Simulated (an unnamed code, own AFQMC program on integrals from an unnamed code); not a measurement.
# The carbon atom (triplet): quantum Monte Carlo beside coupled cluster, aug-cc-pVDZ

How near does AFQMC come to the top of the ladder for the carbon atom (triplet)?

Method: aug-cc-pVDZ, frozen cores; program: unnamed code, Gaussian basis, and an in-house AFQMC program on its integrals; all values are calculated.

Plan: Full CI; PBE (unrestricted); r2SCAN (unrestricted); PBE0 (unrestricted); B3LYP (unrestricted); wB97M-V (unrestricted); B2PLYP (unrestricted); CCSD(T) on UHF; Full CI; Full CI (quintet); CCSDT(Q) on UHF; Phaseless AFQMC, CISD trial on UHF; Phaseless AFQMC, single-determinant trial on UHF; Free-projection AFQMC, CISD trial on UHF.

## 1. The atom

A free atom, in its lowest state of this spin that the program finds.

1 atom, charge 0, spin multiplicity 3.

## 2. Full CI

Contents of in.yaml:

```yaml
crystal:
  periodic: [false, false, false]
  atoms:
    - {symbol: C, position_ang: [0.000000, 0.000000, 0.000000]}
basis:
  gaussian: {orbitals: aug-cc-pVDZ}
magnetization: {spin_polarized: false, initial_magnetization: 2}
correlation: {method: fci, electrons: outside_noble_gas}
```

Run with:

```bash
dft run in.yaml --threads 1 --pin off --events-out ev --progress --plain --max-ram 24576MiB --backend cuda --devices 0, --max-vram 18GiB
```

What it wrote:

```text
Functional definition: HF
  name "HF"
  cite "Fock, Z. Phys. 61, 126 (1930) doi:10.1007/BF01340294"
  parent pbe
  exchange = exact_x
  correlation = 0
177 factors; integrals over basis functions are off by at most 3.4e-8 eV
mean field evaluation 1: about -1024.5284 eV, gradient 7.1e0 eV
mean field evaluation 2: about -1024.5284 eV, gradient 7.1e0 eV
mean field evaluation 4: about -1025.4019 eV, gradient 1.3e0 eV
mean field evaluation 8: about -1025.4102 eV, gradient 1.4e-3 eV
mean field evaluation 16: about -1025.4102 eV, gradient 1.3e-4 eV
mean field evaluation 32: about -1025.4102 eV, gradient 1.1e-2 eV
mean field -1025.41019251 eV, -37.6831295267 hartree, gradient 3.2e-6 eV, S^2 2.000000; 3 other end points of the search recorded, 0 dependent functions left out
1 core orbitals not correlated: weight in the atoms' cores, before any rotation towards them, 1.000 or more for the frozen orbitals, at most 0.000 for the correlated occupied ones
reference -1025.41019251 eV, -37.6831295267 hartree; 3, 1 occupied and 19, 21 virtual orbitals, 177 factors
state -1027.64466688 eV, -37.7652449452 hartree
Total energy: -1027.64466688 eV, -37.7652449452 hartree
```

Run time: 13 s. Hardware: 1 × NVIDIA H100 80GB HBM3 with 1 thread of AMD EPYC 7R13 (Zen 3), shared host.

From the report: 6,606 determinants, symmetry B2g.

## 3. PBE (unrestricted)

Contents of in.yaml:

```yaml
crystal:
  periodic: [false, false, false]
  atoms:
    - {symbol: C, position_ang: [0.000000, 0.000000, 0.000000]}
basis:
  gaussian: {orbitals: aug-cc-pVDZ}
magnetization: {spin_polarized: true, initial_magnetization: 2}
hamiltonian: {xc: {name: PBE}}
output: {orbitals: {seedname: orbitals}}
```

Run with:

```bash
dft run in.yaml --threads 1 --pin off --events-out ev --progress --plain --max-ram 8192MiB --backend cpu
```

What it wrote:

```text
Functional definition: PBE
  name "PBE"
  cite "Perdew, Burke & Ernzerhof, Phys. Rev. Lett. 77, 3865 (1996) doi:10.1103/PhysRevLett.77.3865"
  parent pbe
  parameter kappa = 0.804
  parameter beta = 0.06672455060314922
  exchange = pbe_x(kappa = kappa, mu = beta*pi^2/3)
  correlation = pbe_c(beta = beta)
192 factors; their error is unknown
mean field evaluation 1: about -1028.0707 eV, gradient 6.1e0 eV
mean field evaluation 2: about -1028.2125 eV, gradient 4.3e0 eV
mean field evaluation 4: about -1028.3592 eV, gradient 6.4e-3 eV
mean field evaluation 8: about -1028.3487 eV, gradient 1.4e-3 eV
mean field evaluation 16: about -1028.3487 eV, gradient 2.3e-3 eV
mean field evaluation 32: about -1028.3487 eV, gradient 9.5e-6 eV
mean field -1028.34868328 eV, -37.7911170707 hartree, gradient 9.5e-6 eV, S^2 2.002776; 2 other end points of the search recorded, 0 dependent functions left out
reference -1028.34873255 eV, -37.7911188813 hartree; 4, 2 occupied and 19, 21 virtual orbitals, 192 factors
Total energy: -1028.34873255 eV, -37.7911188813 hartree
```

Run time: 0.31 s. Hardware: 1 thread of AMD EPYC 7R13 (Zen 3), shared host.

From the report: ⟨S²⟩ of the determinant 2.003 (pure triplet: 2.00).

## 4. r2SCAN (unrestricted)

Changes to in.yaml since step 3:

```diff
@@ -7,3 +7,2 @@
 magnetization: {spin_polarized: true, initial_magnetization: 2}
-hamiltonian: {xc: {name: PBE}}
-output: {orbitals: {seedname: orbitals}}
+hamiltonian: {xc: {name: r2SCAN}}
```

Launched as before.

What it wrote:

```text
Functional definition: r2SCAN
  name "r2SCAN"
  cite "Furness, Kaplan, Ning, Perdew & Sun, J. Phys. Chem. Lett. 11, 8208 (2020) doi:10.1021/acs.jpclett.0c02405"
  cite "Furness, Kaplan, Ning, Perdew & Sun, J. Phys. Chem. Lett. 11, 9248 (2020) doi:10.1021/acs.jpclett.0c03077"
  parent r2scan
  parameter k0 = 0.174
  parameter k1 = 0.065
  parameter a1 = 4.9479
  exchange = r2scan_x(k0 = k0, k1 = k1, a1 = a1)
  correlation = r2scan_c
192 factors; their error is unknown
mean field evaluation 1: about -1029.1671 eV, gradient 5.2e0 eV
mean field evaluation 2: about -1029.3204 eV, gradient 2.3e0 eV
mean field evaluation 4: about -1029.3595 eV, gradient 7.6e-3 eV
mean field evaluation 8: about -1029.3480 eV, gradient 1.7e-3 eV
mean field evaluation 16: about -1029.3478 eV, gradient 1.9e-1 eV
mean field -1029.34800728 eV, -37.8278415502 hartree, gradient 1.6e-5 eV, S^2 2.006157; 1 other end points of the search recorded, 0 dependent functions left out
reference -1029.34803185 eV, -37.8278424533 hartree; 4, 2 occupied and 19, 21 virtual orbitals, 192 factors
Total energy: -1029.34803185 eV, -37.8278424533 hartree
```

Wall time 0.58 s (1 thread of AMD EPYC 7R13 (Zen 3), shared host).

From the report: ⟨S²⟩ of the determinant 2.006 (pure triplet: 2.00).

## 5. PBE0 (unrestricted)

Changes to in.yaml since step 4:

```diff
@@ -7,2 +7,3 @@
 magnetization: {spin_polarized: true, initial_magnetization: 2}
-hamiltonian: {xc: {name: r2SCAN}}
+hamiltonian: {xc: {name: PBE0}}
+output: {orbitals: {seedname: orbitals}}
```

Same command.

What it wrote:

```text
Functional definition: PBE0
  name "PBE0"
  cite "Adamo & Barone, J. Chem. Phys. 110, 6158 (1999) doi:10.1063/1.478522"
  cite "Perdew, Burke & Ernzerhof, Phys. Rev. Lett. 77, 3865 (1996) doi:10.1103/PhysRevLett.77.3865"
  parent pbe
  parameter a = 0.25
  parameter kappa = 0.804
  parameter beta = 0.06672455060314922
  exchange = (1 - a)*pbe_x(kappa = kappa, mu = beta*pi^2/3) + a*exact_x
  correlation = pbe_c(beta = beta)
192 factors; their error is unknown
mean field evaluation 1: about -1028.4839 eV, gradient 4.3e0 eV
mean field evaluation 2: about -1028.5947 eV, gradient 1.4e0 eV
mean field evaluation 4: about -1028.6102 eV, gradient 5.8e-3 eV
mean field evaluation 8: about -1028.6113 eV, gradient 1.1e-3 eV
mean field -1028.61134463 eV, -37.8007696973 hartree, gradient 3.8e-5 eV, S^2 2.003645; 0 other end points of the search recorded, 0 dependent functions left out
reference -1028.61138485 eV, -37.8007711754 hartree; 4, 2 occupied and 19, 21 virtual orbitals, 192 factors
Total energy: -1028.61138485 eV, -37.8007711754 hartree
```

It took 0.18 s on 1 thread of AMD EPYC 7R13 (Zen 3), shared host.

From the report: ⟨S²⟩ of the determinant 2.004 (pure triplet: 2.00).

## 6. B3LYP (unrestricted)

Changes to in.yaml since step 5:

```diff
@@ -7,3 +7,2 @@
 magnetization: {spin_polarized: true, initial_magnetization: 2}
-hamiltonian: {xc: {name: PBE0}}
-output: {orbitals: {seedname: orbitals}}
+hamiltonian: {xc: {name: B3LYP}}
```

Same command.

What it wrote:

```text
Functional definition: B3LYP
  name "B3LYP"
  cite "Stephens, Devlin, Chabalowski & Frisch, J. Phys. Chem. 98, 11623 (1994) doi:10.1021/j100096a001"
  cite "Becke, Phys. Rev. A 38, 3098 (1988) doi:10.1103/PhysRevA.38.3098"
  cite "Lee, Yang & Parr, Phys. Rev. B 37, 785 (1988) doi:10.1103/PhysRevB.37.785"
  cite "Vosko, Wilk & Nusair, Can. J. Phys. 58, 1200 (1980) doi:10.1139/p80-159"
  parameter a0 = 0.2
  parameter ax = 0.72
  parameter ac = 0.81
  exchange = (1 - a0 - ax)*slater_x + ax*b88_x + a0*exact_x
  correlation = (1 - ac)*vwn_rpa_c + ac*lyp_c
192 factors; their error is unknown
mean field evaluation 1: about -1029.9128 eV, gradient 4.8e0 eV
mean field evaluation 2: about -1030.0339 eV, gradient 2.1e0 eV
mean field evaluation 4: about -1030.0664 eV, gradient 3.5e-3 eV
mean field evaluation 8: about -1030.0649 eV, gradient 1.1e-3 eV
mean field -1030.06493878 eV, -37.8541882972 hartree, gradient 2.6e-5 eV, S^2 2.003583; 0 other end points of the search recorded, 0 dependent functions left out
reference -1030.06512501 eV, -37.8541951410 hartree; 4, 2 occupied and 19, 21 virtual orbitals, 192 factors
Total energy: -1030.06512501 eV, -37.8541951410 hartree
```

It took 0.21 s on 1 thread of AMD EPYC 7R13 (Zen 3), shared host.

From the report: ⟨S²⟩ of the determinant 2.004 (pure triplet: 2.00).

## 7. wB97M-V (unrestricted)

Changes to in.yaml since step 6:

```diff
@@ -7,2 +7,3 @@
 magnetization: {spin_polarized: true, initial_magnetization: 2}
-hamiltonian: {xc: {name: B3LYP}}
+hamiltonian: {xc: {name: wB97M-V}}
+output: {orbitals: {seedname: orbitals}}
```

Same command.

What it wrote, shortened:

```text
Functional definition: wB97M-V
  name "wB97M-V"
  cite "Mardirossian & Head-Gordon, J. Chem. Phys. 144, 214110 (2016) doi:10.1063/1.4952647"
  cite "Becke, J. Chem. Phys. 107, 8554 (1997) doi:10.1063/1.475007"
  cite "Vydrov & Van Voorhis, J. Chem. Phys. 133, 244103 (2010) doi:10.1063/1.3521275"
  # Of w^i u^j: cxij and so on, Table III.
[...]
  gx(w, u) = 1 - cx + cx01*u + cx10*w
  gss(w, u) = css00 + css04*u^4 + css10*w + css20*w^2 + css43*w^4*u^3
  gos(w, u) = cos00 + cos10*w + (cos20 + cos21*u)*w^2 + (cos60 + cos61*u)*w^6
[...]
      + integral(e_c_pw_mod_opposite_spin*gos(b97_w_opposite, b97_u_opposite)) + vv10(b, c)
192 factors; their error is unknown
55 factors; integrals over basis functions are off by at most 7.9e-6 eV
[...]
mean field -1029.71234803 eV, -37.8412308261 hartree, gradient 1.0e-5 eV, S^2 2.002057; 0 other end points of the search recorded, 0 dependent functions left out
reference -1029.71239331 eV, -37.8412324899 hartree; 4, 2 occupied and 19, 21 virtual orbitals, 192 factors
Total energy: -1029.71239331 eV, -37.8412324899 hartree
```

Wall time 0.49 s (1 thread of AMD EPYC 7R13 (Zen 3), shared host).

From the report: ⟨S²⟩ of the determinant 2.002 (pure triplet: 2.00).

## 8. B2PLYP (unrestricted)

Changes to in.yaml since step 7:

```diff
@@ -7,3 +7,3 @@
 magnetization: {spin_polarized: true, initial_magnetization: 2}
-hamiltonian: {xc: {name: wB97M-V}}
-output: {orbitals: {seedname: orbitals}}
+hamiltonian: {xc: {name: B2PLYP}}
+correlation: {electrons: outside_noble_gas}
```

The command is unchanged.

What it wrote, shortened:

```text
Functional definition: B2PLYP
  name "B2PLYP"
  cite "Grimme, J. Chem. Phys. 124, 034108 (2006) doi:10.1063/1.2148954"
  cite "Becke, Phys. Rev. A 38, 3098 (1988) doi:10.1103/PhysRevA.38.3098"
  cite "Lee, Yang & Parr, Phys. Rev. B 37, 785 (1988) doi:10.1103/PhysRevB.37.785"
[...]
122 factors; integrals over basis functions are off by at most 8.2e-5 eV
[...]
mean field -1028.59453855 eV, -37.8001520854 hartree, gradient 9.1e-6 eV, S^2 2.005482; 0 other end points of the search recorded, 0 dependent functions left out
1 core orbitals not correlated: weight in the atoms' cores, before any rotation towards them, 1.000 or more for the frozen orbitals, at most 0.000 for the correlated occupied ones
reference -1028.59465732 eV, -37.8001564501 hartree; 3, 1 occupied and 19, 21 virtual orbitals, 122 factors
second order -1.84126426 eV of doubles, -0.00000000 eV of singles
Total energy: -1029.09179867 eV, -37.8184260578 hartree
```

It took 0.21 s on 1 thread of AMD EPYC 7R13 (Zen 3), shared host.

From the report: ⟨S²⟩ of the determinant 2.005 (pure triplet: 2.00).

## 9. CCSD(T) on UHF

Contents of in.yaml:

```yaml
crystal:
  periodic: [false, false, false]
  atoms:
    - {symbol: C, position_ang: [0.000000, 0.000000, 0.000000]}
basis:
  gaussian: {orbitals: aug-cc-pVDZ}
magnetization: {spin_polarized: true, initial_magnetization: 2}
correlation: {method: ccsd_t, electrons: outside_noble_gas, hamiltonian_folder: ham}
```

Run with:

```bash
dft run in.yaml --threads 1 --pin off --events-out ev --progress --plain --max-ram 24576MiB --backend cuda --devices 0, --max-vram 18GiB
```

What it wrote, shortened:

```text
Functional definition: HF
  name "HF"
  cite "Fock, Z. Phys. 61, 126 (1930) doi:10.1007/BF01340294"
  parent pbe
[...]
122 factors; integrals over basis functions are off by at most 8.2e-5 eV
[...]
mean field -1025.53627973 eV, -37.6877631466 hartree, gradient 6.1e-7 eV, S^2 2.009646; 4 other end points of the search recorded, 0 dependent functions left out
1 core orbitals not correlated: weight in the atoms' cores, before any rotation towards them, 1.000 or more for the frozen orbitals, at most 0.000 for the correlated occupied ones
reference -1025.53627973 eV, -37.6877631466 hartree; 3, 1 occupied and 19, 21 virtual orbitals, 122 factors
second order -1.46127445 eV of doubles, -0.00000000 eV of singles
cycle   1  -1.85194406 eV  change   -3.9e-1 eV  update   5.0e-2
[...]
cycle  10  -2.06373723 eV  change    3.1e-6 eV  update   4.0e-7
perturbative correction -0.03431910 eV, -0.0012612038 hartree
Total energy: -1027.63433606 eV, -37.7648652946 hartree
```

It took 4.2 s on 1 × NVIDIA H100 80GB HBM3 with 1 thread of AMD EPYC 7R13 (Zen 3), shared host.

From the report: ⟨S²⟩ of the determinant 2.010 (pure triplet: 2.00); correlation -2.0981 eV; T1 0.010; largest double amplitude 0.08.

This run also writes the integrals to the folder ham.

## 10. Full CI

Contents of in.yaml:

```yaml
hamiltonian:
  integrals:
    folder: ../ham
correlation: {method: fci}
```

Same command.

What it wrote:

```text
Functional definition: HF
  name "HF"
  cite "Fock, Z. Phys. 61, 126 (1930) doi:10.1007/BF01340294"
  parent pbe
  exchange = exact_x
  correlation = 0
reference -1025.53627973 eV, -37.6877631466 hartree; 3, 1 occupied and 19, 21 virtual orbitals, 122 factors
state -1027.64616707 eV, -37.7653000764 hartree
Total energy: -1027.64616707 eV, -37.7653000764 hartree
```

Wall time 3.6 s (1 × NVIDIA H100 80GB HBM3 with 1 thread of AMD EPYC 7R13 (Zen 3), shared host).

From the report: 4,224 determinants.

(Part 1 of 2 ends here.)
